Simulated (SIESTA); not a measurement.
Crystal: HfB.

```
Hf B
1.0
     0.00000    2.31000    2.31000
     2.31000    0.00000    2.31000
     2.31000    2.31000    0.00000
Hf B
1 1
Direct
  0.50000 0.50000 0.50000
  0.00000 0.00000 0.00000
```

Base run:

| Property | Result |
| --- | --- |
| Program | SIESTA 5.4.2 |
| Functional | vdW-DF-C09 |
| Potentials or basis | PseudoDojo 0.4 standard (PBE files) |
| Basis | DZP (energy shift 0.003 Ry; two zetas on semicore shells) |
| Grid cutoff | 800 Ry |
| Energy shift | 0.003 Ry |
| k mesh | 10 × 10 × 10 |
| Occupations | fermi-dirac, width 0.05 eV |
| Spin | no spin polarisation |

Its results: band gap on the k mesh none (metal or under the smearing width); pressure 26.6 GPa.

Task: The run is repeated on the same cell with these changes: functional from vdW-DF-C09 to optB88-vdW. What comes out?

Result: Band gap on the k mesh none (metal or under the smearing width); pressure 31.8 GPa.

Caveats: short orbitals over semicore shells can move pressures by several GPa; the potentials were made for another functional, which shifts forces and pressure; spin-orbit coupling is left out, which moves the levels of the heavy elements; the basis of atomic orbitals isn't converged, which shifts pressures, moduli and gaps; the pressure on the cell as given is tens of GPa (some runs).

Wall times with 2 atoms in the input: optB88-vdW band structure, 88 s; vdW-DF-C09 band structure, 90 s. They ran on one thread of Intel Xeon 6975P-C (Granite Rapids). Launch command: `siesta HfB.fdf > HfB.out 2>&1`. Each time covers all that its run computed. The hosts were shared, so the times are rough.
